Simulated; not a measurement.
# C₆H₅NO₂: small, medium and large basis sets

How large a basis does C₆H₅NO₂ need? Two functionals are run in growing sets.

The runs use an electronic-structure code, Gaussian basis; one geometry, several basis sets.

Plan: PBE0-D4/def2-SVP; ωB97M-V/def2-SVP; PBE0-D4/def2-QZVPP; ωB97M-V/def2-QZVPP; the functionals' def2-TZVPP values are taken from earlier runs.

**1. The geometry**

An earlier PBE0-D4 in a triple-zeta def2 set relaxation fixed the geometry.

SMILES `O=[N+]([O-])c1ccccc1`, 14 atoms, charge 0, spin multiplicity 1.

Atoms are counted from 1 here; the program's logs count them from 0.

Bond lengths: O1–N2 1.212 Å, N2–O3 1.212 Å, N2–C4 1.467 Å, C4–C5 1.384 Å, C4–C9 1.384 Å, C5–C6 1.384 Å, C5–H10 1.081 Å, C6–C7 1.388 Å, C6–H11 1.083 Å, C7–C8 1.388 Å, C7–H12 1.084 Å, C8–C9 1.384 Å, C8–H13 1.083 Å, C9–H14 1.081 Å. Angles: O1–N2–O3 125.0°, O1–N2–C4 117.5°, O3–N2–C4 117.5°, N2–C4–C5 118.8°, N2–C4–C9 118.8°, C5–C4–C9 122.4°, C4–C5–C6 118.5°, C4–C5–H10 119.5°, C6–C5–H10 122.0°, C5–C6–C7 120.1°, C5–C6–H11 119.7°, C7–C6–H11 120.2°, C6–C7–C8 120.4°, C6–C7–H12 119.8°, C8–C7–H12 119.8°, C7–C8–C9 120.1°, C7–C8–H13 120.2°, C9–C8–H13 119.7° and more.

As a file:

```
O     2.7067   -1.3084   -0.6153
N     1.7944   -1.4518    0.1693
O     1.7505   -2.2977    1.0359
C     0.6569   -0.5315    0.0619
C     0.6820    0.4483   -0.9147
C    -0.3948    1.3132   -1.0096
C    -1.4684    1.1880   -0.1385
C    -1.4718    0.1970    0.8335
C    -0.4020   -0.6751    0.9410
H     1.5338    0.5178   -1.5770
H    -0.3952    2.0878   -1.7668
H    -2.3086    1.8680   -0.2177
H    -2.3112    0.1021    1.5116
H    -0.3724   -1.4577    1.6865
```

**2. PBE0-D4 in def2-SVP**

in.yaml

```yaml
crystal:
  periodic: [false, false, false]
  atoms:
    - {symbol: O, position_ang: [2.706726, -1.308398, -0.615299]}
    - {symbol: N, position_ang: [1.794448, -1.451795, 0.169319]}
    - {symbol: O, position_ang: [1.750513, -2.297702, 1.035894]}
    - {symbol: C, position_ang: [0.656878, -0.531535, 0.061949]}
    - {symbol: C, position_ang: [0.681999, 0.448278, -0.914661]}
    - {symbol: C, position_ang: [-0.394763, 1.313202, -1.009607]}
    - {symbol: C, position_ang: [-1.468398, 1.188049, -0.138544]}
    - {symbol: C, position_ang: [-1.471795, 0.196963, 0.833486]}
    - {symbol: C, position_ang: [-0.401967, -0.675068, 0.940968]}
    - {symbol: H, position_ang: [1.533837, 0.517803, -1.577008]}
    - {symbol: H, position_ang: [-0.395232, 2.087808, -1.766843]}
    - {symbol: H, position_ang: [-2.308637, 1.868008, -0.217734]}
    - {symbol: H, position_ang: [-2.311201, 0.102063, 1.511580]}
    - {symbol: H, position_ang: [-0.372409, -1.457666, 1.686512]}
basis:
  gaussian: {orbitals: def2-SVP}
hamiltonian: {xc: pbe0, dispersion: d4}
output: {orbitals: {seedname: orbitals}}
```

On the command line:

```console
> dft run in.yaml --threads 2 --pin off --events-out ev --progress --plain --max-ram 32768MiB --backend cpu
```

The program printed:

```text
Functional definition: PBE0
  name "PBE0"
  cite "Adamo & Barone, J. Chem. Phys. 110, 6158 (1999) doi:10.1063/1.478522"
  cite "Perdew, Burke & Ernzerhof, Phys. Rev. Lett. 77, 3865 (1996) doi:10.1103/PhysRevLett.77.3865"
  parent pbe
  parameter a = 0.25
  parameter kappa = 0.804
  parameter beta = 0.06672455060314922
  exchange = (1 - a)*pbe_x(kappa = kappa, mu = beta*pi^2/3) + a*exact_x
  correlation = pbe_c(beta = beta)
1696 factors; their error is unknown
mean field evaluation 1: about -11854.3920 eV, gradient 6.3e1 eV
mean field evaluation 2: about -11847.7529 eV, gradient 9.1e1 eV
mean field evaluation 4: about -11862.6832 eV, gradient 4.7e0 eV
mean field evaluation 8: about -11862.7285 eV, gradient 1.6e-1 eV
mean field evaluation 16: about -11862.7071 eV, gradient 5.1e-4 eV
mean field -11862.70712802 eV, -435.9464461230 hartree, gradient 5.5e-5 eV, S^2 0.000000; 0 other end points of the search recorded, 0 dependent functions left out
reference -11862.70715150 eV, -435.9464469860 hartree; 32, 32 occupied and 119, 119 virtual orbitals, 1696 factors
Total energy: -11863.04288061 eV, -435.9587848031 hartree
```

It took 12 s on 2 threads of AMD EPYC 7R13, shared host.

**3. ωB97M-V in def2-SVP**

Changes to in.yaml since step 2:

```diff
@@ -19,3 +19,3 @@
   gaussian: {orbitals: def2-SVP}
-hamiltonian: {xc: pbe0, dispersion: d4}
+hamiltonian: {xc: {name: wB97M-V}}
 output: {orbitals: {seedname: orbitals}}
```

Same command.

The program printed (excerpt; [...] marks lines left out):

```text
Functional definition: wB97M-V
  name "wB97M-V"
  cite "Mardirossian & Head-Gordon, J. Chem. Phys. 144, 214110 (2016) doi:10.1063/1.4952647"
  cite "Becke, J. Chem. Phys. 107, 8554 (1997) doi:10.1063/1.475007"
  cite "Vydrov & Van Voorhis, J. Chem. Phys. 133, 244103 (2010) doi:10.1063/1.3521275"
  # Of w^i u^j: cxij and so on, Table III.
[...]
  gx(w, u) = 1 - cx + cx01*u + cx10*w
  gss(w, u) = css00 + css04*u^4 + css10*w + css20*w^2 + css43*w^4*u^3
  gos(w, u) = cos00 + cos10*w + (cos20 + cos21*u)*w^2 + (cos60 + cos61*u)*w^6
[...]
      + integral(e_c_pw_mod_opposite_spin*gos(b97_w_opposite, b97_u_opposite)) + vv10(b, c)
1696 factors; their error is unknown
353 factors; integrals over basis functions are off by at most 6.4e-6 eV
[...]
mean field -11871.73679454 eV, -436.2782802472 hartree, gradient 2.1e-5 eV, S^2 0.000000; 0 other end points of the search recorded, 0 dependent functions left out
reference -11871.73683226 eV, -436.2782816333 hartree; 32, 32 occupied and 119, 119 virtual orbitals, 1696 factors
Total energy: -11871.73683226 eV, -436.2782816333 hartree
```

Run time: 16 s. Hardware: 2 threads of AMD EPYC 7R13, shared host.

**4. PBE0-D4 in def2-QZVPP**

Changes to in.yaml since step 3:

```diff
@@ -18,4 +18,4 @@
 basis:
-  gaussian: {orbitals: def2-SVP}
-hamiltonian: {xc: {name: wB97M-V}}
+  gaussian: {orbitals: "def2-QZVPP.json"}
+hamiltonian: {xc: pbe0, dispersion: d4}
 output: {orbitals: {seedname: orbitals}}
```

On the command line:

```console
> dft run in.yaml --threads 2 --pin off --events-out ev --progress --plain --max-ram 32768MiB --backend cuda --devices 0, --max-vram 18GiB
```

The program printed:

```text
Functional definition: PBE0
  name "PBE0"
  cite "Adamo & Barone, J. Chem. Phys. 110, 6158 (1999) doi:10.1063/1.478522"
  cite "Perdew, Burke & Ernzerhof, Phys. Rev. Lett. 77, 3865 (1996) doi:10.1103/PhysRevLett.77.3865"
  parent pbe
  parameter a = 0.25
  parameter kappa = 0.804
  parameter beta = 0.06672455060314922
  exchange = (1 - a)*pbe_x(kappa = kappa, mu = beta*pi^2/3) + a*exact_x
  correlation = pbe_c(beta = beta)
1859 factors; their error is unknown
mean field evaluation 1: about -11865.2116 eV, gradient 7.5e1 eV
mean field evaluation 2: about -11857.4210 eV, gradient 9.9e1 eV
mean field evaluation 4: about -11876.4384 eV, gradient 7.0e0 eV
mean field evaluation 8: about -11876.5463 eV, gradient 2.7e-1 eV
mean field evaluation 16: about -11876.5585 eV, gradient 1.5e-4 eV
mean field -11876.55846500 eV, -436.4554733682 hartree, gradient 7.3e-5 eV, S^2 0.000000; 0 other end points of the search recorded, 0 dependent functions left out
reference -11876.55850292 eV, -436.4554747617 hartree; 32, 32 occupied and 631, 631 virtual orbitals, 1859 factors
Total energy: -11876.89423202 eV, -436.4678125788 hartree
```

It took 13 s on 1 × H100 (card shared with other runs) with 2 threads of AMD EPYC 7R13, shared host; peak host memory 1.2 GiB.

**5. ωB97M-V in def2-QZVPP**

Changes to in.yaml since step 4:

```diff
@@ -19,3 +19,3 @@
   gaussian: {orbitals: "def2-QZVPP.json"}
-hamiltonian: {xc: pbe0, dispersion: d4}
+hamiltonian: {xc: {name: wB97M-V}}
 output: {orbitals: {seedname: orbitals}}
```

Launched as before.

The program printed (excerpt; [...] marks lines left out):

```text
Functional definition: wB97M-V
  name "wB97M-V"
  cite "Mardirossian & Head-Gordon, J. Chem. Phys. 144, 214110 (2016) doi:10.1063/1.4952647"
  cite "Becke, J. Chem. Phys. 107, 8554 (1997) doi:10.1063/1.475007"
  cite "Vydrov & Van Voorhis, J. Chem. Phys. 133, 244103 (2010) doi:10.1063/1.3521275"
  # Of w^i u^j: cxij and so on, Table III.
[...]
  gx(w, u) = 1 - cx + cx01*u + cx10*w
  gss(w, u) = css00 + css04*u^4 + css10*w + css20*w^2 + css43*w^4*u^3
  gos(w, u) = cos00 + cos10*w + (cos20 + cos21*u)*w^2 + (cos60 + cos61*u)*w^6
[...]
      + integral(e_c_pw_mod_opposite_spin*gos(b97_w_opposite, b97_u_opposite)) + vv10(b, c)
1859 factors; their error is unknown
479 factors; integrals over basis functions are off by at most 8.2e-6 eV
[...]
mean field -11886.00041954 eV, -436.8024587975 hartree, gradient 3.3e-5 eV, S^2 0.000000; 0 other end points of the search recorded, 0 dependent functions left out
reference -11886.00047993 eV, -436.8024610171 hartree; 32, 32 occupied and 631, 631 virtual orbitals, 1859 factors
Total energy: -11886.00047993 eV, -436.8024610171 hartree
```

Run time: 10 s. Hardware: 1 × H100 (card shared with other runs) with 2 threads of AMD EPYC 7R13, shared host; peak host memory 1.3 GiB.

**6. Functionals by basis**

The def2-TZVPP values come from earlier runs at the same geometry.

| functional | basis | functions | energy (eV) | from the largest (eV) | HOMO (eV) | LUMO (eV) |
| --- | --- | --- | --- | --- | --- | --- |
| PBE0-D4 | def2-SVP | 151 | -11863.0429 | 13.851 | -8.12 | -2.35 |
| PBE0-D4 | def2-TZVPP | 349 | -11876.2853 | 0.609 | -8.13 | -2.47 |
| PBE0-D4 | def2-QZVPP | 663 | -11876.8942 | 0.000 | -8.14 | -2.52 |
| ωB97M-V | def2-SVP | 151 | -11871.7368 | 14.264 | -10.20 | -0.15 |
| ωB97M-V | def2-TZVPP | 349 | -11885.4292 | 0.571 | -10.22 | -0.33 |
| ωB97M-V | def2-QZVPP | 663 | -11886.0005 | 0.000 | -10.23 | -0.40 |

**7. Outcome**

```
                                       quantity           value
PBE0-D4: double and triple zeta above quadruple  13.85, 0.61 eV
ωB97M-V: double and triple zeta above quadruple  14.26, 0.57 eV
```

In words: PBE0-D4 gains 13.24 eV from double to triple zeta, then 0.61 eV more. These are total energies; as a rule much of such shifts cancels in differences, which this series doesn't test.
